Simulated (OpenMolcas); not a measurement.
# Ta²⁺ among point charges: CASSCF levels and susceptibility, part 2 of 2

Aim: the splitting of the states of Ta²⁺ in the field of 6 point charges, its lowest levels with spin-orbit coupling and its magnetic susceptibility.

OpenMolcas 26.06; ANO-RCC-VDZP, DKH2, active space 3 electrons in 5 orbitals (5d), orbitals: per spin and parity. Surroundings: 6 point charges of -1.7 e arranged as a trigonal antiprism (D3d), 1.78 Å from the ion, with a polar angle of 62.4° against the regular 54.74°. The active orbitals were held to one l. The steps go on from the part before.

### 5 State interaction with spin-orbit coupling

The input, a.inp:

```
&RASSI
NrOfJobIphs=2 10 40
1 2 3 4 5 6 7 8 9 10
1 2 3 4 5 6 7 8 9 10 11 12 13 14 15 16 17 18 19 20 21 22 23 24 25 26 27
28 29 30 31 32 33 34 35 36 37 38 39 40
IphNames
JOB001
JOB002
EJob
SpinOrbit
DIPRint=1.0
SOCoupling=1000.0
Subsets=2
Property=9
'ANGMOM' 1 'ANGMOM' 2 'ANGMOM' 3 'MLTPL  1' 1 'MLTPL  1' 2 'MLTPL  1' 3
'AMFI' 1 'AMFI' 2 'AMFI' 3
SOProperty=3
'ANGMOM' 1 'ANGMOM' 2 'ANGMOM' 3
```

The log of the run:

```text
SPIN-FREE ENERGIES:
  (Shifted by EMIN (a.u.) =     -15595.6527638496)

 SF State       Relative EMIN(au)   Rel lowest level(eV)    D:o, cm**(-1)      L_eff

     1             0.0000000000        0.0000000000              0.0000         2.7
    11             0.0280683267        0.7637780793           6160.2857         3.6
    12             0.0280684062        0.7637802421           6160.3031         3.6
    13             0.0438636049        1.1935894953           9626.9485         4.2
    14             0.0517384871        1.4078759555          11355.2854         3.3
    15             0.0517384881        1.4078759844          11355.2856         3.3
    16             0.0861564412        2.3444361980          18909.1532         3.5
    17             0.0887860872        2.4159925134          19486.2938         3.5
    18             0.0887861789        2.4159950075          19486.3139         3.5
     2             0.1815017988        4.9389155513          39835.0404         2.9
     3             0.1928017820        5.2464037599          42315.1000         2.6
     4             0.1928018051        5.2464043877          42315.1051         2.6
    19             0.2051739349        5.5830671912          45030.4737         3.8
    20             0.2051740798        5.5830711328          45030.5055         3.8
     5             0.2143975533        5.8340546338          47054.8240         1.4
    21             0.2260468635        6.1510485132          49611.5520         4.1
     6             0.2311690907        6.2904314164          50735.7510         2.4
     7             0.2311692331        6.2904352914          50735.7822         2.4
    22             0.2349889951        6.3943763095          51574.1231         3.5
    23             0.2406476202        6.5483553426          52816.0477         4.1
    24             0.2406476257        6.5483554933          52816.0489         4.1
    25             0.2435541110        6.6274449870          53453.9487         4.4
    26             0.2496284248        6.7927354849          54787.1065         3.2
    27             0.2496284280        6.7927355721          54787.1072         3.2
    28             0.2589042968        7.0451448198          56822.9251         3.1
    29             0.2693519714        7.3294405311          59115.9246         4.3
    30             0.2693520802        7.3294434913          59115.9485         4.3
    31             0.2818978654        7.6708316980          61869.4301         3.1
    32             0.2818979718        7.6708345937          61869.4535         3.1
    33             0.2873491720        7.8191693067          63065.8536         2.9
    34             0.2884831427        7.8500262223          63314.7314         2.8
    35             0.3313234695        9.0157709009          72717.0963         2.8
    36             0.3313236925        9.0157769699          72717.1453         2.8
     8             0.3791586322       10.3174319899          83215.7010         2.9
    37             0.4303041704       11.7091729844          94440.8492         3.9
     9             0.4335155427       11.7965588766          95145.6639         2.2
    10             0.4335156517       11.7965618415          95145.6878         2.2
    38             0.4353329064       11.8460118617          95544.5292         3.8
    39             0.4353329100       11.8460119597          95544.5299         3.8
    40             0.4654881112       12.6665767872         102162.8316         3.6
Eigenvalues of complex Hamiltonian:
   -----------------------------------
  (Shifted by EMIN (a.u.) =     -15595.6527638496)

 SO State       Relative EMIN(au)   Rel lowest level(eV)    D:o, cm**(-1)     J-value

     1            -0.0013729124        0.0000000000              0.0000         2.3
     2            -0.0013729124        0.0000000000              0.0000         2.3
     3            -0.0008150573        0.0151800103            122.4350         2.6
     4            -0.0008150573        0.0151800103            122.4350         2.6
     5             0.0266912364        0.7636643907           6159.3687         3.4
     6             0.0266912364        0.7636643907           6159.3687         3.4
     7             0.0280701117        0.8011854991           6461.9968         3.3
     8             0.0280701117        0.8011854991           6461.9968         3.3
     9             0.0432784877        1.2150264929           9799.8496         3.8
    10             0.0432784877        1.2150264929           9799.8496         3.8
    11             0.0507661605        1.4187764495          11443.2038         2.6
    12             0.0507661605        1.4187764495          11443.2038         2.6
    13             0.0509468328        1.4236927943          11482.8568         2.8
    14             0.0509468328        1.4236927943          11482.8568         2.8
    15             0.0836246767        2.3129022248          18654.8145         2.6
    16             0.0836246767        2.3129022248          18654.8145         2.6
    17             0.0891532700        2.4633429147          19868.2005         2.8
    18             0.0891532700        2.4633429147          19868.2005         2.8
    19             0.0903228197        2.4951679812          20124.8870         3.0
    20             0.0903228197        2.4951679812          20124.8870         3.0
    21             0.1806290302        4.9525251571          39944.8093         1.7
    22             0.1806290302        4.9525251571          39944.8093         1.7
    23             0.1809483179        4.9612134170          40014.8848         2.0
    24             0.1809483179        4.9612134170          40014.8848         2.0
    25             0.1891155241        5.1834544199          41807.3794         2.7
    26             0.1891155241        5.1834544199          41807.3794         2.7
    27             0.1912122234        5.2405085137          42267.5517         2.9
    28             0.1912122234        5.2405085137          42267.5517         2.9
    29             0.1929704559        5.2883524586          42653.4391         2.9
    30             0.1929704559        5.2883524586          42653.4391         2.9
    31             0.1947340551        5.3363424376          43040.5044         2.7
    32             0.1947340551        5.3363424376          43040.5044         2.7
    33             0.2027071241        5.5533006981          44790.3908         3.5
    34             0.2027071241        5.5533006981          44790.3908         3.5
    35             0.2082277136        5.7035235894          46002.0201         3.5
    36             0.2082277136        5.7035235894          46002.0201         3.5
    37             0.2138618400        5.8568359793          47238.5679         2.1
    38             0.2138618400        5.8568359793          47238.5679         2.1
    39             0.2150795125        5.8899705363          47505.8162         1.7
    40             0.2150795125        5.8899705363          47505.8162         1.7
    41             0.2243723208        6.1428407321          49545.3518         3.2
Weights of the five most important spin-orbit-free states for each spin-orbit state.

 SO State  Total energy (au)           Spin-free states, spin, and weights
 -------------------------------------------------------------------------------------------------------
    1        -0.001373       1 1.5  0.9767   11 0.5  0.0080   12 0.5  0.0080   17 0.5  0.0020   18 0.5  0.0020
    2        -0.001373       1 1.5  0.9767   11 0.5  0.0080   12 0.5  0.0080   17 0.5  0.0020   18 0.5  0.0020
    3        -0.000815       1 1.5  0.9913   11 0.5  0.0023   12 0.5  0.0023   22 0.5  0.0007    3 1.5  0.0007
    4        -0.000815       1 1.5  0.9913   11 0.5  0.0023   12 0.5  0.0023   22 0.5  0.0007    3 1.5  0.0007
    5         0.026691      11 0.5  0.4806   12 0.5  0.4805    1 1.5  0.0166   14 0.5  0.0092   15 0.5  0.0092
    6         0.026691      11 0.5  0.4806   12 0.5  0.4805    1 1.5  0.0166   14 0.5  0.0092   15 0.5  0.0092
    7         0.028070      12 0.5  0.4894   11 0.5  0.4893   13 0.5  0.0104    1 1.5  0.0045   16 0.5  0.0036
    8         0.028070      12 0.5  0.4894   11 0.5  0.4893   13 0.5  0.0104    1 1.5  0.0045   16 0.5  0.0036
    9         0.043278      13 0.5  0.9822   12 0.5  0.0051   11 0.5  0.0051   17 0.5  0.0013   18 0.5  0.0013
   10         0.043278      13 0.5  0.9822   12 0.5  0.0051   11 0.5  0.0051   17 0.5  0.0013   18 0.5  0.0013
   11         0.050766      14 0.5  0.4779   15 0.5  0.4778   17 0.5  0.0103   18 0.5  0.0103   11 0.5  0.0095
   12         0.050766      14 0.5  0.4779   15 0.5  0.4778   17 0.5  0.0103   18 0.5  0.0103   11 0.5  0.0095
```

These steps took 11 s in all on 1 thread, shared host.

States without spin-orbit coupling:

```
state  degeneracy  E (cm-1)  free-ion L (%)
  4A2           1         0          F (87)
   2E           2      6160          H (29)
  2A2           1      9627          H (49)
   2E           2     11355          G (29)
  2A1           1     18909          D (42)
   2E           2     19486          D (43)
  4A1           1     39835         F (100)
   4E           2     42315          F (81)
   2E           2     45030          H (39)
  4A2           1     47055          P (87)
  2A1           1     49612          G (80)
   4E           2     50736          F (67)
  2A1           1     51574          G (69)
   2E           2     52816          H (50)
  2A2           1     53454          H (74)
   2E           2     54787          D (48)
  2A2           1     56823          F (59)
   2E           2     59116          H (55)
   2E           2     61869          F (33)
  2A2           1     63066          F (58)
  2A1           1     63315          D (53)
   2E           2     72717          D (62)
  4A2           1     83216         F (100)
  2A2           1     94441          H (37)
```

With spin-orbit coupling:

| E (cm-1) | Degeneracy | Label | 2S+1 | g |
| --- | --- | --- | --- | --- |
| 0.0 | 2 | E3/2 | 4 | 0.00 0.00 5.58 |
| 122.4 | 2 | E1/2 | 4 | 1.87 3.84 3.84 |
| 6159 | 2 | E3/2 | 2 | 0.00 0.00 1.25 |
| 6462 | 2 | E1/2 | 2 | 0.71 0.71 2.42 |
| 9800 | 2 | E1/2 | 2 | 1.76 2.67 2.67 |
| 11443 | 2 | E3/2 | 2 | 0.00 0.00 2.67 |
| 11483 | 2 | E1/2 | 2 | 0.01 0.01 1.18 |
| 18655 | 2 | E1/2 | 2 | 0.30 0.30 0.83 |
| 19868 | 2 | E3/2 | 2 | 0.00 0.00 1.62 |
| 20125 | 2 | E1/2 | 2 | 0.87 2.28 2.28 |
| 39945 | 2 | E3/2 | 4 | 0.00 0.00 5.61 |
| 40015 | 2 | E1/2 | 4 | 1.88 3.78 3.78 |
| 41807 | 2 | E1/2 | 4 | 0.15 0.15 4.18 |
| 42268 | 2 | E1/2 | 4 | 0.14 0.14 0.30 |
| 42653 | 2 | E3/2 | 4 | 0.00 0.00 3.33 |
| 43041 | 2 | E1/2 | 4 | 0.03 0.03 7.10 |
| 44790 | 2 | E3/2 | 2 | 0.00 0.00 1.13 |
| 46002 | 2 | E1/2 | 2 | 0.28 0.28 3.21 |
| 47239 | 2 | E1/2 | 4 | 1.78 3.49 3.49 |
| 47506 | 2 | E3/2 | 4 | 0.00 0.00 5.96 |
| 49545 | 2 | E1/2 | 2 | 1.88 2.30 2.30 |
| 50103 | 2 | E1/2 | 4 | 0.01 0.01 4.02 |
| 50735 | 2 | E3/2 | 4 | 0.00 0.00 0.33 |
| 51346 | 2 | E1/2 | 4 | 0.82 0.82 3.03 |

The table of states holds 24 of 33 computed; the rest, higher up, is left out. Principal g values are given for doublets only; a zero marks a field direction without first-order Zeeman splitting.

Powder χT (cm³ K/mol): 0.99 at 2 K, 1.01 at 5 K, 1.05 at 10 K, 1.13 at 20 K, 1.35 at 50 K, 1.54 at 100 K, 1.61 at 150 K, 1.65 at 200 K, 1.67 at 250 K, 1.68 at 300 K.

Orbitals of the lowest block (energies include the constant potential of the surroundings):

```
shell     space  energy (hartree)  mean occupation  ⟨r²⟩ (bohr²)
   1s  inactive        -2483.5406            2.000      0.000446
   2s  inactive         -430.1596            2.000       0.00729
   2p  inactive         -378.0656            6.000       0.00601
   3s  inactive          -98.9982            2.000        0.0477
   3p  inactive          -83.1156            6.000        0.0483
   3d  inactive          -63.8539           10.000        0.0404
   4s  inactive          -19.4942            2.000         0.238
   4p  inactive          -14.1600            6.000         0.270
   4d  inactive           -7.0611           10.000         0.318
   4f  inactive            0.8336           14.000         0.493
   5s  inactive           -0.8565            2.000          1.40
   5p  inactive            0.5671            6.000          1.89
   5d      RAS2                              3.000          6.44
```

### 6 Results

The summary covers parts 1 to 2.

```
                                            quantity                              value
                                              method                             CASSCF
                              spin-free ground state    4A2, 1-fold in its orbital part
first state of the same spin within the active space                  4A1 at 39800 cm⁻¹
                                        lowest level  2-fold E3/2, g = 0.00, 0.00, 5.58
                                          next level                         122.4 cm⁻¹
                                         χT at 300 K                     1.68 cm³ K/mol
                           effective moment at 300 K                            3.66 μB
```

The spin-free ground state (4A2) comes to 87 % from free-ion F terms and keeps the highest spin of the shell. χT at 300 K is 1.68, against 1.88 cm³ K/mol for the spin alone, so spin-orbit coupling lowers it. The field of point charges can differ much from that of real complexes. This is an electrostatic model: the charges have no orbitals.
